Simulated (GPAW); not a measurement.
MnZn in GPAW: convergence with density grid spacing (A)

Crystal: MnZn.

```xyz
2
Lattice="3.0700 0.0000 0.0000 0.0000 3.0700 0.0000 0.0000 0.0000 3.0700" Properties=species:S:1:pos:R:3 pbc="T T T"
Zn    1.5350    1.5350    1.5350
Mn    0.0000    0.0000    0.0000
```

| Quantity | Value |
| --- | --- |
| Program | GPAW 26.7.0 |
| Task | convergence study |
| Functional | r2SCAN |
| Potentials or basis | GPAW PAW data sets (gpaw-data 1.2.1) |
| Cutoff | 600 eV |
| Basis | pw |
| Grid spacing | 0.24 Å |
| k mesh | 7 × 7 × 7 |
| Occupations | fermi-dirac, width 0.05 eV |
| Spin | collinear spin, ferromagnetic start |
| Starting moments | [0.0, 4.0] μB |

These are the settings of the first run; the series varies density grid spacing (A), with any setting tied to it.

Hardware: 1 thread of Arm Neoverse V1, on a shared host.

| density grid spacing (A) | energy less the tightest run, at zero smearing (meV/atom) | SCF cycles | CPU time (s) | peak memory (GiB) |
| --- | --- | --- | --- | --- |
| 0.24 | 0.34 | 13 | 39 | 0.29 |
| 0.2 | 0.33 | 13 | 43 | 0.29 |
| 0.17 | 0.14 | 13 | 64 | 0.31 |
| 0.15 | 0.14 | 13 | 120 | 0.31 |
| 0.13 | 0.07 | 13 | 140 | 0.33 |
| 0.11 | 0.03 | 13 | 230 | 0.35 |
| 0.09 | 0.00 | 13 | 460 | 0.44 |

Against the tightest run, the energy stays within 1 meV/atom from 0.24 on. The tightest run that finished is the yardstick and may itself not be fully converged.
